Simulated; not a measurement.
# Ir: magnetic states, part 3 of 4

The task, for Ir: make a base run at the listed cell, then find which magnetic order is lowest.

DFT r2SCAN, scalar-relativistic, plane waves, PAW. The steps go on from the part before.

## (6) Magnetic start: large parallel starting moments

Input file input.yaml:

```yaml
crystal:
  lattice:
    - [12.23845525, 0.0, 0.0]
    - [0.0, 2.23343126, 0.0]
    - [0.0, 0.0, 7.1930008]
  atoms:
    - { symbol: Ir, position: [0.25, 0.0, 0.1639884], spin: 2.5 }
    - { symbol: Ir, position: [0.75, 0.0, 0.8360116], spin: 2.5 }
basis:
  ecutwfc: 500
kpoints:
  mp_grid: { grid: [4, 18, 6] }
hamiltonian:
  xc: r2scan
scf:
  occupations: { method: gaussian, width: 0.1 }
  lower_state_search: "off"
output:
  forces: true
  stress: true
  eigenvalues: true
  populations: true
magnetization:
  spin_polarized: true
```

Command:

```
$ dft run input.yaml --threads 1 --pin off --max-ram 2560MiB --backend cpu --events-out ev --progress --plain --runs-dir out
```

Standard output:

```text
Warning: RAYON_NUM_THREADS=1 ignored (pool sized by the plan → 1); use --threads N
Engine: dft, x86_64-unknown-linux-gnu
Pseudopotentials: kind: paw
Pseudopotential: Ir, paw, valence charge 17, recommended cutoff 500 eV (meta_gga), Ir.paw
Functional definition: r2SCAN
  parameter k0 = 0.174
  parameter k1 = 0.065
  parameter a1 = 4.9479
  exchange = r2scan_x(k0 = k0, k1 = k1, a1 = a1)
  correlation = r2scan_c
Crystal: 2 atoms, lattice volume = 196.612 Å³
Basis set: ecut = 500 eV, 4963 PW (Γ), exchange–correlation on 360×72×216 points (64 copies of the dense FFT grid, shifted against one another)
Bands: 24, of which v1, the nominal top of the filled ones, is band 17 counted from 1 (16 counted from 0)
Symmetry: 8 space group operations
Space group: Pmma (ITA 51), of the structure as read, at distance tolerance 5.8e-5 Å
Magnetic group: BNS 51.289 (UNI 387), of the structure as read, at distance tolerance 5.8e-5 Å
k-points: 120 of 432
Non-local potential: Ir, projectors of the file, l = 0: 3, l = 1: 2, l = 2: 2, l = 3: 1
PAW form: soft (Blöchl's): semilocal exchange-correlation on the pseudo side does not see the compensation charge
PAW frozen core: Ir, regenerated for the run's functional (the file was generated under x = pbe(κ = 0.804, μ = 0.2195149727645171), c = pbe(β = 0.06672455060314922))
PAW one-centre angular grid: Ir, 590 points (default); XC on 160 Gauss nodes
Initial density: superposition of atomic densities (neutral atoms: chi_scale 0, normalization atom)
Starting moments: Σ|m| = 5 μB on 2 of 2 sites
Initial wavefunctions: pseudopotential atomic-orbital guess
Functional: x = r2scan, c = r2scan; τ floored in thin density (d = 2e-4 eV/Å³)
iter 1 solved again at ethr=2.62e-3 eV; its pass at ethr=3.10e-3 eV (dr2=8.92e-1 eV) is discarded
SCF iter   1: F=-23888.497896 eV  HF=-23888.490069 eV  |F-HF|=7.83e-3  |Δ(HF+E_count)|=         —  Δρ=2.70e-2 (↑1.78e-2 ↓2.70e-2)  dr2=8.85e-1  dr2_τ=1.65e-1  dr2_m=8.08e-1  M=2.868 μB ∫|m|=2.880 μB  β_m=0.70  ethr=2.62e-3  ⟨swp⟩=1.0  Hψ=35172  notcnv=0
Mixer restart at iter 1: flushing history
preconditioner: auto → LDOS  [metal: Δε(μ)=0.086 eV  Ē_g=7.490 eV  σ=0.100 eV  W_gap=0.46  n_scr=30 (ndim 8)  ℏωp=11.2 eV  f_vac=0.615  D(μ)=4.86/eV (n_scr^D=32)]
spin=Collinear: LDOS preconditioning applied to the charge; magnetization (m = ρ↑ − ρ↓) channel mixes plain (no charge-response kernel on spin).
spin-set hold released at iteration 1 (the charge has settled, or the pull on large starting moments outlasts its swing): the magnetisation degrees of freedom join the quasi-Newton model from the next iteration; the mixer history was flushed
SCF iter   2: F=-23888.774792 eV  HF=-23888.921035 eV  |F-HF|=1.46e-1  |Δ(HF+E_count)|=   4.31e-1  Δρ=1.43e-2 (↑8.12e-3 ↓1.43e-2)  dr2=5.07e-1  dr2_τ=8.40e-3  dr2_m=1.70e-1  M=2.537 μB ∫|m|=2.546 μB  β_m=1.20  ethr=2.60e-3  ⟨swp⟩=2.2  Hψ=8814  notcnv=0  κ⁻¹=1.0e0(r=1)
preconditioner: auto → Resta (q_TF=auto, 2.036 Å⁻¹)  ε∞=3.4  [insulator: Δε(μ)=0.158 eV  Ē_g=7.319 eV  σ=0.100 eV  W_gap=0.57  n_scr=30 (ndim 8)  ℏωp=11.2 eV  f_vac=0.620  D(μ)=3.67/eV (n_scr^D=26)  ε∞_Penn≈3.4  vacuum switching on, ρ_ref=3.9e-3 e/Å³]
spin=Collinear: Resta preconditioning applied to the charge; magnetization (m = ρ↑ − ρ↓) channel mixes plain (no charge-response kernel on spin).
SCF iter   3: F=-23889.140104 eV  HF=-23889.057137 eV  |F-HF|=8.30e-2  |Δ(HF+E_count)|=   1.36e-1  Δρ=8.25e-3 (↑7.76e-3 ↓8.25e-3)  dr2=1.05e-1  dr2_τ=1.52e-2  dr2_m=6.06e-2  M=1.584 μB ∫|m|=1.630 μB  β_m=1.20  ethr=1.49e-3  ⟨swp⟩=2.2  Hψ=10409  notcnv=0  defer=288  κ⁻¹=3.2e-1(r=2)
SCF iter   4: F=-23889.153821 eV  HF=-23889.115157 eV  |F-HF|=3.87e-2  |Δ(HF+E_count)|=   5.80e-2  Δρ=3.96e-3 (↑3.91e-3 ↓3.96e-3)  dr2=5.40e-2  dr2_τ=6.19e-4  dr2_m=2.08e-4  M=1.495 μB ∫|m|=1.538 μB  β_m=1.20  ethr=3.10e-4  ⟨swp⟩=2.4  Hψ=9248  notcnv=0  defer=288  κ⁻¹=4.6e-2(r=3)
SCF iter   5: F=-23889.158435 eV  HF=-23889.145451 eV  |F-HF|=1.30e-2  |Δ(HF+E_count)|=   3.03e-2  Δρ=2.25e-3 (↑2.25e-3 ↓2.05e-3)  dr2=1.90e-2  dr2_τ=2.02e-4  dr2_m=9.54e-5  M=1.520 μB ∫|m|=1.564 μB  β_m=1.20  ethr=1.59e-4  ⟨swp⟩=1.8  Hψ=7296  notcnv=0  defer=288  κ⁻¹=1.2e-2(r=4)
SCF iter   6: F=-23889.160434 eV  HF=-23889.158568 eV  |F-HF|=1.87e-3  |Δ(HF+E_count)|=   1.31e-2  Δρ=6.05e-4 (↑5.98e-4 ↓6.05e-4)  dr2=1.63e-3  dr2_τ=6.60e-5  dr2_m=1.42e-4  M=1.534 μB ∫|m|=1.579 μB  β_m=1.20  ethr=5.58e-5  ⟨swp⟩=2.6  Hψ=11421  notcnv=0  defer=287  κ⁻¹=6.5e-4(r=5)
SCF iter   7: F=-23889.160565 eV  HF=-23889.159412 eV  |F-HF|=1.15e-3  |Δ(HF+E_count)|=   8.44e-4  Δρ=4.28e-4 (↑3.61e-4 ↓4.28e-4)  dr2=8.19e-4  dr2_τ=2.00e-5  dr2_m=2.03e-5  M=1.532 μB ∫|m|=1.578 μB  β_m=1.20  ethr=4.80e-6  ⟨swp⟩=1.3  Hψ=6624  notcnv=0  defer=287  κ⁻¹=2.5e-4(r=6)
SCF iter   8: F=-23889.160679 eV  HF=-23889.160430 eV  |F-HF|=2.49e-4  |Δ(HF+E_count)|=   1.02e-3  Δρ=1.46e-4 (↑1.22e-4 ↓1.46e-4)  dr2=8.05e-5  dr2_τ=1.99e-6  dr2_m=5.77e-6  M=1.530 μB ∫|m|=1.575 μB  β_m=1.20  ethr=2.41e-6  ⟨swp⟩=2.4  Hψ=9725  notcnv=0  defer=287  κ⁻¹=3.3e-5(r=7)
SCF iter   9: F=-23889.160818 eV  HF=-23889.160742 eV  |F-HF|=7.68e-5  |Δ(HF+E_count)|=   3.11e-4  Δρ=8.69e-5 (↑7.16e-5 ↓8.69e-5)  dr2=2.35e-5  dr2_τ=9.45e-7  dr2_m=3.19e-6  M=1.533 μB ∫|m|=1.578 μB  β_m=1.20  ethr=2.37e-7  ⟨swp⟩=2.3  Hψ=8227  notcnv=0  defer=287  κ⁻¹=9.6e-6(r=8)
SCF iter  10: F=-23889.160826 eV  HF=-23889.160812 eV  |F-HF|=1.45e-5  |Δ(HF+E_count)|=   6.99e-5  Δρ=3.39e-5 (↑3.39e-5 ↓2.99e-5)  dr2=3.42e-6  dr2_τ=1.43e-7  dr2_m=3.03e-7  M=1.534 μB ∫|m|=1.579 μB  β_m=1.20  ethr=6.92e-8  ⟨swp⟩=2.5  Hψ=9362  notcnv=0  defer=287  κ⁻¹=3.2e-6(r=8)
SCF iter  11: F=-23889.160828 eV  HF=-23889.160825 eV  |F-HF|=2.55e-6  |Δ(HF+E_count)|=   1.36e-5  Δρ=1.47e-5 (↑1.46e-5 ↓1.47e-5)  dr2=5.29e-7  dr2_τ=5.34e-8  dr2_m=1.96e-7  M=1.533 μB ∫|m|=1.579 μB  β_m=1.20  ethr=1.00e-8  ⟨swp⟩=2.4  Hψ=8831  notcnv=0  defer=287  κ⁻¹=3.3e-6(r=8)
SCF iter  12: F=-23889.160828 eV  HF=-23889.160827 eV  |F-HF|=9.76e-7  |Δ(HF+E_count)|=   1.81e-6  Δρ=7.20e-6 (↑7.20e-6 ↓6.94e-6)  dr2=1.74e-7  dr2_τ=7.04e-9  dr2_m=3.23e-9  M=1.533 μB ∫|m|=1.579 μB  β_m=1.20  ethr=1.56e-9  ⟨swp⟩=2.1  Hψ=7679  notcnv=0  defer=287  κ⁻¹=2.3e-6(r=8)
SCF iter  13: F=-23889.160828 eV  HF=-23889.160828 eV  |F-HF|=1.62e-7  |Δ(HF+E_count)|=   8.97e-7  Δρ=3.02e-6 (↑2.78e-6 ↓3.02e-6)  dr2=3.16e-8  dr2_τ=7.95e-10  dr2_m=2.77e-10  M=1.534 μB ∫|m|=1.579 μB  ethr=2.94e-10  ⟨swp⟩=7.6  Hψ=22476  notcnv=0
SCF 1 converged in 13 iterations: F = -23889.160828 eV  dr2 = 3.16e-8
this state was not tested for a lower state beside it, because the mixer in use, unlike msr1, does not test its closes by its own steps (another_mixer; see scf.mixing.algorithm and scf.lower_state_search)
SCF converged after 13 iterations
Magnetization: 1.5335 μB (17.7668 up, 16.2332 down)
Absolute magnetization: 1.5793 μB (∫|ρ↑−ρ↓|, with the PAW one-centre terms)
Spin contamination: 0.0031 ħ² per cell (⟨S²⟩ above its minimum at these occupations)
Per-site moments (μB) at R_I (Å): [(0.5477254464017078, 0.9212903947500001), (0.547725446401708, 0.9212903947500001)]
Free energy (F): -23889.160828 eV
Harris-Foulkes:  -23889.160828 eV  (|F-HF|=1.62e-7)
Internal energy: -23889.153936 eV  (E = F + TS)
E sigma→0 (E₀):  -23889.157382 eV
Entropy (-TS):   -0.006892 eV (-3.446 meV/atom)
Fermi energy:    -1.375139 eV
--- Per-component energies (eV) ---
  E_band       = -1067.237370
  E_kinetic    = 1239.872869
  E_local      = -8637.316203  (includes V_loc(G=0)·N_el)
  E_nonlocal   = 157.087365
  E_hartree    = 3635.083299
  E_xc         = -502.043788
  E_vxc        = -656.391202  (∫ρ·V_xc dr)
  E_paw        = -18502.025263  (= ΣΔE_a)
  E_vpaw       = -483.421879  (= ΣTr[D̂ρ^β])
  E_aug_tail   = -0.000029  (compensation charges beyond the density's cutoff)
  E_vtau       = 42.761638  (kinetic-family band-sum trace: ∫τ·v_τ [+ j·A + Jᵃ·Aᵃ] dr)
  E_ewald      = -1279.178398
  E_core_change = -0.633787  (= ΣΔE_core)
  E_smearing   = -0.006892  (= −TS)
  E_closure    = -0.000000  (closes the sum)
  Σ components = -23889.160828   (vs F -23889.160828, Δ=0.00e0)
--- Forces (eV/Å), atoms counted from 1 ---
  atom   1  Ir     0.00000000     0.00000000    -0.00177286
  atom   2  Ir     0.00000000     0.00000000     0.00177286
  max |Σ_I F_I| component: 0.00e0 eV/Å
--- Stress (GPa, compression-positive) ---
       -0.029702       0.000000       0.000000
        0.000000       2.790914       0.000000
        0.000000       0.000000      -0.016099
  P = ⅓ Tr σ = 0.9150 GPa (9.150 kbar)
--- Band table (eV; the first three rows and the last of 240) ---
  k-point 0 ↑: bands = ["-95.4811", "-95.4811", "-51.5881", "-51.5881", "-51.5881", "-51.5881", "-50.8838", "-50.8838", "-9.4226", "-9.4223", "-4.1410", "-4.0911", "-3.7248", "-3.7219", "-3.7203", "-3.7173", "0.8659", "0.8659", "0.8660", "0.8660", "1.3017", "1.8003", "1.8672", "1.9729"]
  k-point 1 ↑: bands = ["-95.4811", "-95.4811", "-51.5881", "-51.5881", "-51.5881", "-51.5881", "-50.8838", "-50.8838", "-9.4226", "-9.4223", "-4.1355", "-4.0883", "-3.7238", "-3.7221", "-3.7192", "-3.7180", "0.8659", "0.8659", "0.8660", "0.8660", "1.3334", "1.6908", "1.7572", "1.9557"]
  k-point 2 ↑: bands = ["-95.4811", "-95.4811", "-51.5881", "-51.5881", "-51.5881", "-51.5881", "-50.8838", "-50.8838", "-9.4225", "-9.4223", "-4.1240", "-4.0830", "-3.7222", "-3.7215", "-3.7196", "-3.7168", "0.8659", "0.8659", "0.8660", "0.8660", "1.4068", "1.4998", "1.5719", "1.9104"]
  k-point 119 ↓: bands = ["-94.7772", "-94.7772", "-53.2667", "-53.2667", "-50.6172", "-50.6172", "-50.6171", "-50.6171", "-6.3621", "-6.3621", "-6.3616", "-6.3616", "-1.0023", "-1.0023", "-1.0005", "-1.0005", "0.2114", "0.2114", "4.6186", "4.6186", "9.4963", "9.4963", "10.0338", "10.0338"]
--- Löwdin populations: 2 sites ---
  site symbol       q [e]    m [muB]
     0     Ir     16.9472     0.7707
     1     Ir     16.9472     0.7707
  spilling = 0.003105 (of n_electrons = 34.000000)
```

It took 2.3 min on 1 thread of Intel Xeon at 2.70GHz, shared host; peak memory 1.4 GiB.

Read-out: -11944.5787 eV/atom at zero smearing, pressure 0.92 GPa and no gap on the mesh. Site moments in spheres: Ir +0.55 (×2) μB; cell moment 1.53 μB. The log warns that the state wasn't tested for a lower one.

## (7) Magnetic start: antiferromagnetic in the cell, signs +-

input.yaml: that of step 6 with these lines changed.

```diff
@@ -6,4 +6,4 @@
   atoms:
-    - { symbol: Ir, position: [0.25, 0.0, 0.1639884], spin: 2.5 }
-    - { symbol: Ir, position: [0.75, 0.0, 0.8360116], spin: 2.5 }
+    - { symbol: Ir, position: [0.25, 0.0, 0.1639884], spin: 1.0 }
+    - { symbol: Ir, position: [0.75, 0.0, 0.8360116], spin: -1.0 }
 basis:
```

Command:

```
$ dft run input.yaml --threads 1 --pin off --max-ram 2560MiB --backend cpu --events-out ev --progress --plain --runs-dir out
```

Standard output (excerpt; [...] marks lines left out):

```text
Warning: RAYON_NUM_THREADS=1 ignored (pool sized by the plan → 1); use --threads N
[...]
[... 3 set-up lines as earlier in the session ...]
[...]
Crystal: 2 atoms, lattice volume = 196.612 Å³
Basis set: ecut = 500 eV, 4963 PW (Γ), exchange–correlation on 360×72×216 points (64 copies of the dense FFT grid, shifted against one another)
[...]
  atom   2  Ir     0.00000000     0.00000000     0.00177136
[...]
--- Stress (GPa, compression-positive) ---
       -0.029697       0.000000       0.000000
        0.000000       2.790638       0.000000
        0.000000       0.000000      -0.016083
  P = ⅓ Tr σ = 0.9150 GPa (9.150 kbar)
--- Band table (eV; the first three rows and the last of 240) ---
[... band rows left out ...]
[...]
--- Löwdin populations: 2 sites ---
  site symbol       q [e]    m [muB]
     0     Ir     16.9472     0.7705
     1     Ir     16.9472    -0.7705
  spilling = 0.003105 (of n_electrons = 34.000000)
```

Wall time 5.8 min (1 thread of Intel Xeon at 2.70GHz, shared host); peak memory 1.5 GiB.

This run gives -11944.5787 eV/atom at zero smearing, pressure 0.91 GPa and no gap on the mesh. Site moments in spheres: Ir +0.55, Ir -0.55 μB; cell moment 0.00 μB. The log warns that the state wasn't tested for a lower one.

## (8) Start: antiferromagnetic, doubled cell, propagation vector (0, 0, 1/2)

Input file input.yaml:

```yaml
crystal:
  lattice:
    - [12.23845525, 0.0, 0.0]
    - [0.0, 2.23343126, 0.0]
    - [0.0, 0.0, 14.3860016]
  atoms:
    - { symbol: Ir, position: [0.25, 0.0, 0.0819942], spin: 1.0 }
    - { symbol: Ir, position: [0.75, 0.0, 0.4180058], spin: 1.0 }
    - { symbol: Ir, position: [0.25, 0.0, 0.5819942], spin: -1.0 }
    - { symbol: Ir, position: [0.75, 0.0, 0.9180058], spin: -1.0 }
basis:
  ecutwfc: 500
kpoints:
  mp_grid: { grid: [4, 18, 3] }
hamiltonian:
  xc: r2scan
scf:
  occupations: { method: gaussian, width: 0.1 }
  lower_state_search: "off"
output:
  forces: true
  stress: true
  eigenvalues: true
  populations: true
magnetization:
  spin_polarized: true
```

Command:

```
$ dft run input.yaml --threads 1 --pin off --max-ram 2560MiB --backend cpu --events-out ev --progress --plain --runs-dir out
```

Standard output (excerpt; [...] marks lines left out):

```text
Warning: RAYON_NUM_THREADS=1 ignored (pool sized by the plan → 1); use --threads N
[...]
[... 3 set-up lines as earlier in the session ...]
[...]
Crystal: 4 atoms, lattice volume = 393.223 Å³
Basis set: ecut = 500 eV, 9909 PW (Γ), exchange–correlation on 360×72×432 points (64 copies of the dense FFT grid, shifted against one another)
[...]
--- Stress (GPa, compression-positive) ---
       -0.029697       0.000000       0.000000
        0.000000       2.790621       0.000000
        0.000000       0.000000      -0.016092
  P = ⅓ Tr σ = 0.9149 GPa (9.149 kbar)
--- Band table (eV; the first three rows and the last of 120) ---
[...]
--- Löwdin populations: 4 sites ---
  site symbol       q [e]    m [muB]
     0     Ir     16.9472     0.7705
     1     Ir     16.9472     0.7705
     2     Ir     16.9472    -0.7705
     3     Ir     16.9472    -0.7705
  spilling = 0.003105 (of n_electrons = 68.000000)
```

Wall time 4.6 min (1 thread of Intel Xeon at 2.70GHz, shared host); peak memory 2.2 GiB.

This run gives -11944.5787 eV/atom at zero smearing, pressure 0.91 GPa and no gap on the mesh. Site moments in spheres: Ir +0.55 (×2), Ir -0.55 (×2) μB; cell moment 0.00 μB. The log warns that the state wasn't tested for a lower one.

(Continued in part 4 of 4.)
